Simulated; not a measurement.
# Ta2O5: interstitial Li, part 2 of 3

What does interstitial Li do to the electrons of Ta2O5 (Pmmm host)? The defect is relaxed in a supercell and its densities are compared with the perfect crystal's.

DFT PBE, scalar-relativistic, plane waves, PAW. Earlier steps stand in the parts before.

**4. The neutral defect**

File input.yaml:

```yaml
crystal:
  lattice:
    - [3.677, -3.897, 6.217]
    - [3.677, -3.897, -6.217]
    - [7.354, 7.794, 0.0]
  atoms:
    - { symbol: Ta, position: [0.3976879774, 0.8535377851, 0.1332986809] }
    - { symbol: Ta, position: [0.9073786934, 0.3923269105, 0.1524883514] }
    - { symbol: Ta, position: [0.0979746946, 0.6594564636, 0.387379786] }
    - { symbol: Ta, position: [0.5887086787, 0.1494756973, 0.3654675667] }
    - { symbol: Ta, position: [0.8556686348, 0.334910725, 0.6033081039] }
    - { symbol: Ta, position: [0.3942798037, 0.8485331368, 0.615557831] }
    - { symbol: Ta, position: [0.5858096029, 0.1007447209, 0.8532144799] }
    - { symbol: Ta, position: [0.1477436748, 0.6652871947, 0.8966423667], spin: 0.2 }
    - { symbol: Ta, position: [-0.0056595013, -0.0023715436, -0.0144590918] }
    - { symbol: Ta, position: [0.5110710546, 0.4902777062, 0.0014519801] }
    - { symbol: Ta, position: [0.7546391282, 0.7713481214, 0.2475445276] }
    - { symbol: Ta, position: [0.2317372182, 0.241647592, 0.2465233943] }
    - { symbol: Ta, position: [0.4966960726, 0.5109911427, 0.4838184823] }
    - { symbol: Ta, position: [-0.0031337327, 0.0081616708, 0.5134103038] }
    - { symbol: Ta, position: [0.2663769313, 0.263516984, 0.7429582437] }
    - { symbol: Ta, position: [0.7549949208, 0.7329198176, 0.7489664137] }
    - { symbol: O, position: [0.1856527461, 0.8719613032, 0.0270361822] }
    - { symbol: O, position: [0.7036376273, 0.4144716608, 0.0598156673] }
    - { symbol: O, position: [0.9090512338, 0.5965076037, 0.245124394] }
    - { symbol: O, position: [0.388279054, 0.0773823688, 0.2252266958] }
    - { symbol: O, position: [0.6597464688, 0.3477927617, 0.5010546196] }
    - { symbol: O, position: [0.1734291422, 0.8637358198, 0.523136573] }
    - { symbol: O, position: [0.3729450832, 0.0633244963, 0.7176454942] }
    - { symbol: O, position: [0.841872574, 0.5440520051, 0.6938246485] }
    - { symbol: O, position: [0.3477250509, 0.6618550997, -0.0044991743] }
    - { symbol: O, position: [0.7992224207, 0.0725551886, -0.0723331499] }
    - { symbol: O, position: [0.1269265594, 0.4379697181, 0.2791522198] }
    - { symbol: O, position: [0.6192241606, 0.9401693033, 0.27222482] }
    - { symbol: O, position: [0.8109764706, 0.1233841145, 0.4719018767] }
    - { symbol: O, position: [0.3165068989, 0.6389777451, 0.475424671] }
    - { symbol: O, position: [0.5881863808, 0.9030822164, 0.7525495642] }
    - { symbol: O, position: [0.1944343375, 0.4504181351, 0.8263163355], spin: 0.2 }
    - { symbol: O, position: [0.2555356244, 0.7586073593, 0.2542159436] }
    - { symbol: O, position: [0.7526100729, 0.2610465336, 0.2580767262] }
    - { symbol: O, position: [-0.0077427935, 0.505494471, 0.493597858] }
    - { symbol: O, position: [0.4906455834, -0.0009024878, 0.4929856845] }
    - { symbol: O, position: [0.7401458525, 0.2320403711, 0.7325310715] }
    - { symbol: O, position: [0.2518093895, 0.7489267464, 0.7500501876] }
    - { symbol: O, position: [0.4976272444, 0.0001237631, -0.0030120765] }
    - { symbol: O, position: [0.0178953632, 0.5047655083, 0.0121421423], spin: 0.2 }
    - { symbol: O, position: [0.0380459045, 0.1968851708, 0.1153548833] }
    - { symbol: O, position: [0.5687520994, 0.6857951817, 0.1319632744] }
    - { symbol: O, position: [0.9266778488, 0.8270463339, 0.3872710771] }
    - { symbol: O, position: [0.424436556, 0.3237021774, 0.3589138421] }
    - { symbol: O, position: [0.5685125191, 0.6817813836, 0.6145508091] }
    - { symbol: O, position: [0.0594849418, 0.2143691766, 0.6284821824] }
    - { symbol: O, position: [0.4690070705, 0.3026905151, 0.8691276439], spin: 0.2 }
    - { symbol: O, position: [0.9494060732, 0.7895738419, 0.873582865] }
    - { symbol: O, position: [0.8823676446, 0.8817919362, 0.1246336026] }
    - { symbol: O, position: [0.3478611099, 0.3620621774, 0.0979966384] }
    - { symbol: O, position: [0.6296950674, 0.6262212547, 0.3686753241] }
    - { symbol: O, position: [0.1210356826, 0.123452498, 0.3727132587] }
    - { symbol: O, position: [0.3758834608, 0.3756683199, 0.6152019677] }
    - { symbol: O, position: [0.8845914433, 0.8919879279, 0.6434008896] }
    - { symbol: O, position: [0.1332252499, 0.1327067461, 0.8781186572] }
    - { symbol: O, position: [0.6247167247, 0.6260591939, 0.8745594742] }
    - { symbol: Li, position: [0.1535429127, 0.3343946625, 0.982407609], spin: 0.2 }
magnetization:
  spin_polarized: true
basis:
  ecutwfc: 420
  fft_grid_basis: typed
kpoints:
  mp_grid: { grid: [2, 2, 1] }
hamiltonian:
  xc: pbe
  pseudopotentials: { kind: paw }
scf:
  occupations: { method: gaussian, width: 0.05 }
output:
  forces: true
  stress: false
  eigenvalues: true
  bader: true
  write_density: true
  volumetric_format: npy
  populations: true
```

Command:

```console
$ dft run input.yaml --threads 8 --pin off --max-ram 16384MiB --backend cpu --events-out ev --progress --plain --runs-dir out
```

What it wrote:

```text
Warning: RAYON_NUM_THREADS=8 ignored (pool sized by the plan → 8); use --threads N
[... 10 set-up lines as earlier in the session ...]
Crystal: 57 atoms, lattice volume = 712.681 Å³
Basis set: ecut = 420 eV, 13935 PW (Γ), exchange–correlation on 120×120×144 points (8 copies of the dense FFT grid, shifted against one another)
Bands: 283, of which v1, the nominal top of the filled ones, is band 226 counted from 1 (225 counted from 0)
[... 2 set-up lines as earlier in the session ...]
Magnetic group: BNS 1.1 (UNI 1), of the structure as read, at distance tolerance 8.9e-5 Å
k-points: 4
[... 7 set-up lines as earlier in the session ...]
Initial density: superposition of atomic densities (chi_scale 0.1, normalization cell, long waves kept (reshape's long-wave potential 0.10 eV rms))
Starting moments: Σ|m| = 1 μB on 5 of 57 sites
[... 2 set-up lines as earlier in the session ...]
SCF iter   1: F=—  HF=-181875.611792 eV  |F-HF|=—  |Δ(HF+E_count)|=         —  Δρ=3.65e-2 (↑3.64e-2 ↓3.65e-2)  dr2=3.60e1  dr2_m=9.73e-2  M=0.047 μB ∫|m|=0.138 μB  β_m=0.30  ethr=3.10e-3  ⟨swp⟩=6.0  Hψ=8294  notcnv=0  defer=169
Mixer restart at iter 1: flushing history
preconditioner: auto → Resta (q_TF=auto, 2.528 Å⁻¹)  ε∞=5.5  [insulator: Δε(μ)=0.053 eV  Ē_g=11.756 eV  σ=0.050 eV  W_gap=0.54  n_scr=192 (ndim 8)  ℏωp=24.9 eV  f_vac=0.017  D(μ)=10.20/eV (n_scr^D=44)  ε∞_Penn≈5.5]
spin=Collinear: Resta preconditioning applied to the charge; magnetization (m = ρ↑ − ρ↓) channel mixes plain (no charge-response kernel on spin).
SCF iter   2: F=—  HF=-181872.365072 eV  |F-HF|=—  |Δ(HF+E_count)|=    3.25e0  Δρ=2.26e-2 (↑2.19e-2 ↓2.26e-2)  dr2=1.21e1  dr2_m=5.10e-2  M=0.047 μB ∫|m|=0.119 μB  β_m=0.46  ethr=3.10e-3  ⟨swp⟩=2.0  Hψ=3565  notcnv=0  defer=384
[... 1 line left out ...]
spin=Collinear: Kerker preconditioning applied to the charge; magnetization (m = ρ↑ − ρ↓) channel mixes plain (no charge-response kernel on spin).
[... 14 lines left out ...]
SCF iter  17: F=—  HF=-181875.894890 eV  |F-HF|=—  |Δ(HF+E_count)|=   5.53e-8  Δρ=2.75e-6 (↑2.75e-6 ↓2.71e-6)  dr2=4.51e-7  dr2_m=4.47e-10  M=0.001 μB ∫|m|=0.001 μB  β_m=0.90  ethr=3.36e-10  ⟨swp⟩=2.0  Hψ=3256  notcnv=0  defer=378
SCF iter  18: F=—  HF=-181875.894890 eV  |F-HF|=—  |Δ(HF+E_count)|=   4.29e-8  Δρ=2.05e-6 (↑2.02e-6 ↓2.05e-6)  dr2=1.84e-7  dr2_m=2.61e-10  M=0.001 μB ∫|m|=0.001 μB  β_m=0.82  ethr=1.00e-10  ⟨swp⟩=2.0  Hψ=3342  notcnv=0  defer=378
SCF iter  19: F=-181875.894890 eV  HF=-181875.894890 eV  |F-HF|=3.71e-8  |Δ(HF+E_count)|=   2.03e-8  Δρ=9.40e-7 (↑9.40e-7 ↓9.28e-7)  dr2=6.10e-8  dr2_m=1.76e-10  M=0.000 μB ∫|m|=0.001 μB  ethr=2.22e-11  ⟨swp⟩=12.0  Hψ=9114  notcnv=0
SCF 1 converged in 19 iterations: F = -181875.894890 eV  dr2 = 6.10e-8
WARN: the starting moments were not kept: the SCF closed with an absolute magnetisation of 6.3e-4 μB, where they sum to 1 μB in size (5 sites). That is at most 0.1 of that sum. Measured as dr2_m measures the in/out step, that magnetisation stands 7.3e-9 eV from none, at or under the dr2_threshold of 1.0e-7 eV: it is no larger than a step whose dr2_m would equal this threshold. The system may hold no moment; this SCF shows only that its start led to no more than that. To try another start: raise the starting moments (crystal.atoms[].spin, magnetization.per_species, magnetization.initial_magnetization, or on a non-collinear deck that types none of these the spinor_matrix: blocks that start its atoms; where the total moment is fixed, keep their sum and leave initial_magnetization as it is; typed ones take the place of any that the run laid by itself, positive ones on a crystal's lanthanoids without a Hubbard term where scf.initial_density.shell_occupations: [] is typed) or, if the notice of its spin-set hold's release reads "site moments contracting" or "site moments show no strong build", lengthen the hold (scf.mixing.spin_hold: { on: { confirm: 4 } }). Each may lead to a state that holds a moment. A second SCF, from the converged charge density, with the starting moments and any scf.initial_density.shell_occupations laid on it anew, would have followed, and was not run: the deck does not ask for one (magnetization.retry_lost_moments is false, the default). To let it run, set magnetization.retry_lost_moments: true and run the deck again, where that key's refused combinations let it; where memory then withholds it, that run's warning says so.
SCF converged after 19 iterations
Magnetization: 0.0005 μB (225.5002 up, 225.4998 down)
Absolute magnetization: 0.0006 μB (∫|ρ↑−ρ↓|, with the PAW one-centre terms)
Spin contamination: 0.0000 ħ² per cell (⟨S²⟩ above its minimum at these occupations)
Per-site moments (μB) at R_I (Å): [(5.846658180440979e-6, 0.7793653960193818), (1.1007587131731278e-5, 0.7891399119965169), (6.6831720952088765e-6, 0.7722821252133014), (1.746837850036133e-5, 0.8047165891627599), (5.756255770681065e-6, 0.7696126824407532), (1.6106034441269746e-5, 0.8031391050195049), (4.560025258033099e-6, 0.7809000139642747), (8.776150720511076e-6, 0.7911539253709314), (1.1922188033154346e-5, 0.7795640511454227), (1.4665615489964265e-5, 0.774015674217003), (1.5533712121068316e-5, 0.7793747662344312), (1.70317559315633e-5, 0.7747156256022527), (1.5052429795213694e-5, 0.7710485200432882), (2.1764981580520597e-5, 0.7866758016958281), (1.2831132838302003e-5, 0.7688041678219765), (1.6912393281627506e-5, 0.7771142493593785), (-9.970624060032674e-7, 0.844041149710677), (-1.2744659714009546e-6, 0.774015674217003), (-1.0913779823900536e-6, 0.7891399119965169), (-1.5164541806386684e-6, 0.8281451757601594), (-1.2053204678966483e-6, 0.7959016390259316), (-1.4535929160845168e-6, 0.827141673915595), (-1.101753779641905e-6, 0.8194702598925939), (-7.336564562805899e-7, 0.7771142493593785), (-8.568181291547415e-7, 0.7935632941962338), (-1.643597873807589e-7, 0.7795640511454227), (-1.6076645358654274e-6, 0.8091383152565557), (-1.5871812360127418e-6, 0.7906684820254849), (-1.794987569130651e-6, 0.8068662326035311), (-1.6585911523028265e-6, 0.7992481551698658), (-1.0194747985019536e-6, 0.7906675160300607), (-7.27465528504744e-7, 0.7937834207482665), (-1.5044088797387704e-6, 0.7793653960193818), (-2.8055119934808346e-6, 0.8047165891627599), (-1.2474789306125494e-6, 0.7722821252133014), (-4.136358238624582e-6, 0.8031391050195049), (-2.3140296556212484e-7, 0.7696126824407532), (-2.2564536461796126e-6, 0.7911539253709314), (-9.986366144959737e-7, 0.7809000139642747), (-8.640998334206912e-7, 0.7986774636877157), (-4.263705432747484e-7, 0.8362764409110007), (-1.6030846960583033e-6, 0.8071830064882932), (-1.999904161966605e-6, 0.8150707747556425), (-1.7829424533247927e-6, 0.8130434722252534), (-1.886382031726976e-6, 0.8061575355133811), (-7.753414976171154e-7, 0.8406422393770034), (-7.854213031074778e-7, 0.8393709912521506), (-1.1241493885110537e-6, 0.8369090678470609), (-9.090444977098763e-7, 0.7793747662344312), (-2.0970793246635078e-6, 0.798078249334833), (-2.8197549176554514e-6, 0.7710485200432882), (-3.9091438847972875e-6, 0.7747156256022527), (-2.0248289243020684e-6, 0.7688041678219765), (-3.448771831403508e-6, 0.7866758016958281), (-8.852868605973183e-7, 0.7909242790846578), (-2.574593774638552e-6, 0.7875705595957471), (-2.16394435956565e-8, 0.7986774636877157)]
Free energy (F): -181875.894890 eV
Harris-Foulkes:  -181875.894890 eV  (|F-HF|=3.71e-8)
Internal energy: -181875.874370 eV  (E = F + TS)
E sigma→0 (E₀):  -181875.884630 eV
Entropy (-TS):   -0.020520 eV (-0.360 meV/atom)
Fermi energy:    11.157096 eV
--- Per-component energies (eV) ---
  E_band       = -3836.154497
  E_kinetic    = 12836.809973
  E_local      = -30178.733842  (includes V_loc(G=0)·N_el)
  E_nonlocal   = 2112.995245
  E_hartree    = 10831.985820
  E_xc         = -6437.183336
  E_vxc        = -7016.365491  (∫ρ·V_xc dr)
  E_paw        = -140696.049944  (= ΣΔE_a)
  E_vpaw       = -3254.938354  (= ΣTr[D̂ρ^β])
  E_aug_tail   = 0.101229  (compensation charges beyond the density's cutoff)
  E_ewald      = -30345.799514
  E_smearing   = -0.020520  (= −TS)
  E_closure    = -0.000000  (closes the sum)
  Σ components = -181875.894890   (vs F -181875.894890, Δ=0.00e0)
--- Forces (eV/Å), atoms counted from 1 ---
  atom   1  Ta    -0.03436173    -0.01994867     0.02143646
  atom   2  Ta     0.01162661    -0.00453391     0.03185573
  atom   3  Ta    -0.00616514     0.00959905     0.01789758
  atom   4  Ta     0.02744505    -0.01127704    -0.00164752
  atom   5  Ta    -0.00515854     0.00972308     0.01244990
  atom   6  Ta    -0.00150988     0.00011369     0.00672691
  atom   7  Ta     0.00260486     0.02477943     0.02221857
  atom   8  Ta     0.02597296     0.00096317     0.04566179
  atom   9  Ta     0.02954432    -0.00435483     0.00393533
  atom  10  Ta    -0.00184040     0.00669335    -0.03814118
  atom  11  Ta    -0.01344553    -0.00535812     0.02165047
  atom  12  Ta    -0.01629757    -0.02018468    -0.04526724
  atom  13  Ta     0.00870290    -0.00571347    -0.01169831
  atom  14  Ta     0.00121574    -0.02132990    -0.01521181
  atom  15  Ta     0.00493730    -0.00862154    -0.02377440
  atom  16  Ta    -0.02245219     0.00095800    -0.01971935
  atom  17  O     -0.00448497     0.00503800    -0.00651752
  atom  18  O     -0.01145848    -0.00052206    -0.00731282
  atom  19  O     -0.00194284    -0.00037238    -0.01274355
  atom  20  O     -0.00471038     0.00704939     0.02613467
  atom  21  O      0.00004725     0.00037766     0.00227501
  atom  22  O      0.00300837    -0.00300037     0.01069761
  atom  23  O     -0.00388407     0.00247183    -0.00362417
  atom  24  O      0.00743341     0.00094008    -0.00594826
  atom  25  O      0.00398610     0.00380522    -0.01349217
  atom  26  O     -0.00196886    -0.00248314    -0.00337461
  atom  27  O      0.00960652     0.00005962    -0.00466590
  atom  28  O     -0.01638891     0.00235741    -0.02605675
  atom  29  O     -0.01045849     0.00465735    -0.00450538
  atom  30  O      0.00176909     0.00126273     0.00153530
  atom  31  O     -0.00607057    -0.00559648     0.00190678
  atom  32  O     -0.00527421    -0.01229873     0.00655583
  atom  33  O      0.00723417    -0.01315178     0.00338738
  atom  34  O     -0.00164966     0.01638943    -0.00931271
  atom  35  O     -0.00100819     0.00456917     0.00114800
  atom  36  O     -0.00021493     0.00822361    -0.00414803
  atom  37  O     -0.00365676     0.00889595    -0.00832298
  atom  38  O     -0.00393866    -0.00146171    -0.00470391
  atom  39  O     -0.00116947    -0.02679771     0.00019560
  atom  40  O     -0.00503232    -0.00466803    -0.01201835
  atom  41  O      0.00304847    -0.00443668    -0.00193744
  atom  42  O      0.00802375     0.00468349     0.00967340
  atom  43  O     -0.00552955     0.00350322    -0.00072573
  atom  44  O      0.00000310    -0.00176862     0.00942950
  atom  45  O     -0.00493698     0.00005805    -0.00292145
  atom  46  O      0.01240334     0.00198645    -0.00274662
  atom  47  O      0.00586223     0.00023731     0.00728867
  atom  48  O     -0.00171229     0.00691853     0.00424880
  atom  49  O      0.00655451     0.02116932    -0.00104936
  atom  50  O      0.00562226    -0.01906555     0.01012704
  atom  51  O     -0.00305866    -0.00952405     0.00000113
  atom  52  O      0.00643008    -0.00474360     0.00437071
  atom  53  O     -0.00308055     0.00738763    -0.00409025
  atom  54  O     -0.00080989     0.03220272    -0.00216144
  atom  55  O      0.00679152    -0.00287827    -0.00811547
  atom  56  O      0.00160140     0.01141271     0.01567984
  atom  57  Li     0.00216986     0.00555376     0.00747056
  max |Σ_I F_I| component: 5.09e-5 eV/Å
--- Band table (eV; the first three rows and the last of 8) ---
[... 4 lines left out ...]
--- Löwdin populations: 57 sites ---
  site symbol       q [e]    m [muB]
     0     Ta     11.2405     0.0000
     1     Ta     11.2732     0.0000
     2     Ta     11.2367     0.0000
     3     Ta     11.2447     0.0000
     4     Ta     11.2497     0.0000
     5     Ta     11.2486     0.0000
     6     Ta     11.2470     0.0000
     7     Ta     11.2614     0.0000
     8     Ta     11.2909     0.0000
     9     Ta     11.2655     0.0000
    10     Ta     11.2520     0.0000
    11     Ta     11.2751     0.0000
    12     Ta     11.2534     0.0000
    13     Ta     11.2727     0.0001
    14     Ta     11.2954     0.0000
    15     Ta     11.2534     0.0000
    16      O      6.6863    -0.0000
    17      O      6.5995    -0.0000
    18      O      6.6305    -0.0000
    19      O      6.6804    -0.0000
    20      O      6.6380    -0.0000
    21      O      6.6758    -0.0000
    22      O      6.6866    -0.0000
    23      O      6.6122    -0.0000
    24      O      6.6255    -0.0000
    25      O      6.6157    -0.0000
    26      O      6.6761    -0.0000
    27      O      6.6355    -0.0000
    28      O      6.6684    -0.0000
    29      O      6.6457    -0.0000
    30      O      6.6341    -0.0000
    31      O      6.6997    -0.0000
    32      O      6.6431    -0.0000
    33      O      6.6431    -0.0000
    34      O      6.6380    -0.0000
    35      O      6.6433    -0.0000
    36      O      6.6344    -0.0000
    37      O      6.6459    -0.0000
    38      O      6.6523    -0.0000
    39      O      6.7517    -0.0000
    40      O      6.7398    -0.0000
    41      O      6.6573    -0.0000
    42      O      6.6544    -0.0000
    43      O      6.6532    -0.0000
    44      O      6.6564    -0.0000
    45      O      6.6899    -0.0000
    46      O      6.6819    -0.0000
    47      O      6.6724    -0.0000
    48      O      6.6562    -0.0000
    49      O      6.7653    -0.0000
    50      O      6.6551    -0.0000
    51      O      6.6545    -0.0000
    52      O      6.6496    -0.0000
    53      O      6.6599    -0.0000
    54      O      6.7484    -0.0000
    55      O      6.6551    -0.0000
    56     Li      2.2894     0.0000
  spilling = 0.004522 (of n_electrons = 451.000000)
--- Bader charges: 57 sites ---
  site symbol  charge [e]  shift [e]    m [muB]
     0     Ta      2.9192     0.0040     0.0000
     1     Ta      2.8837     0.0059     0.0000
     2     Ta      2.9209     0.0042     0.0000
     3     Ta      2.9131     0.0038     0.0000
     4     Ta      2.9001     0.0062     0.0000
     5     Ta      2.9122     0.0036     0.0000
     6     Ta      2.9084     0.0063     0.0000
     7     Ta      2.8871     0.0059     0.0000
     8     Ta      2.9217     0.0066     0.0000
     9     Ta      2.9265     0.0065     0.0000
    10     Ta      2.9555     0.0074     0.0000
    11     Ta      2.9194     0.0064     0.0000
    12     Ta      2.9545     0.0074     0.0000
    13     Ta      2.9313     0.0065     0.0001
    14     Ta      2.9142     0.0066     0.0000
    15     Ta      2.9387     0.0068     0.0000
    16      O     -1.2198     0.0013     0.0000
    17      O     -1.1427     0.0037     0.0000
    18      O     -1.1968     0.0026     0.0000
    19      O     -1.2189     0.0013     0.0000
    20      O     -1.1997     0.0023     0.0000
    21      O     -1.2162     0.0014     0.0000
    22      O     -1.2220     0.0014     0.0000
    23      O     -1.1475     0.0034     0.0000
    24      O     -1.1839     0.0024     0.0000
    25      O     -1.1547     0.0035     0.0000
    26      O     -1.2079     0.0011     0.0000
    27      O     -1.1934     0.0022     0.0000
    28      O     -1.2035     0.0014     0.0000
    29      O     -1.2013     0.0019     0.0000
    30      O     -1.1861     0.0024     0.0000
    31      O     -1.2296     0.0029     0.0000
    32      O     -1.1238     0.0026     0.0000
    33      O     -1.1340     0.0026     0.0000
    34      O     -1.1180     0.0028     0.0000
    35      O     -1.1295     0.0025     0.0000
    36      O     -1.1207     0.0031     0.0000
    37      O     -1.1351     0.0026     0.0000
    38      O     -1.1364     0.0027     0.0000
    39      O     -1.2273     0.0020     0.0000
    40      O     -1.3118     0.0015     0.0000
    41      O     -1.2128     0.0020     0.0000
    42      O     -1.2190     0.0022     0.0000
    43      O     -1.2226     0.0023     0.0000
    44      O     -1.2163     0.0022     0.0000
    45      O     -1.2630     0.0017     0.0000
    46      O     -1.2536     0.0018     0.0000
    47      O     -1.2490     0.0020     0.0000
    48      O     -1.1560     0.0031     0.0000
    49      O     -1.2417     0.0020     0.0000
    50      O     -1.1506     0.0033     0.0000
    51      O     -1.1509     0.0030     0.0000
    52      O     -1.1476     0.0033     0.0000
    53      O     -1.1549     0.0030     0.0000
    54      O     -1.2333     0.0024     0.0000
    55      O     -1.1498     0.0030     0.0000
    56     Li      0.8753     0.0011     0.0000
  estimated error of the sums over rays = 4.7e-4 e
```

Run time: 2 min. Hardware: 8 threads of Arm Neoverse V2, shared host; peak memory 5.8 GiB.

Density of the defect cell less that of the perfect one in a lattice plane of the grid's cell (edges 8.21 and 10.72 Å, at 0.148 of the third edge), which holds Ta and O and Li.

Ten even steps from ' ' (-4.61 e/Å³) to '@' (5.94 e/Å³):
```
==========++##========++**++--::--==
======++============::==--**========
==============++##++::::==++========
==============++**++==----==========
========------::::--================
====----======----==================
==--  ..============================
==--  ..============================
====--========================++**==
============================::..====
============================--::--==
====----============::::==++========
================++==::::--++========
==============**%%**==----==========
========++======**++================
====--==++====--====================
==--  ..============================
==--  ..============================
====--========================++**++
==========++@@++============::  --==
```
Columns run along the first of these edges and rows up along the second, over one cell in 18 and 20 even steps from the bottom left corner. Atoms in the plane (fractional): Ta at (0.67, 0.90), O at (0.13, 0.88), Li at (0.33, 0.98).

(Continued in part 3 of 3.)
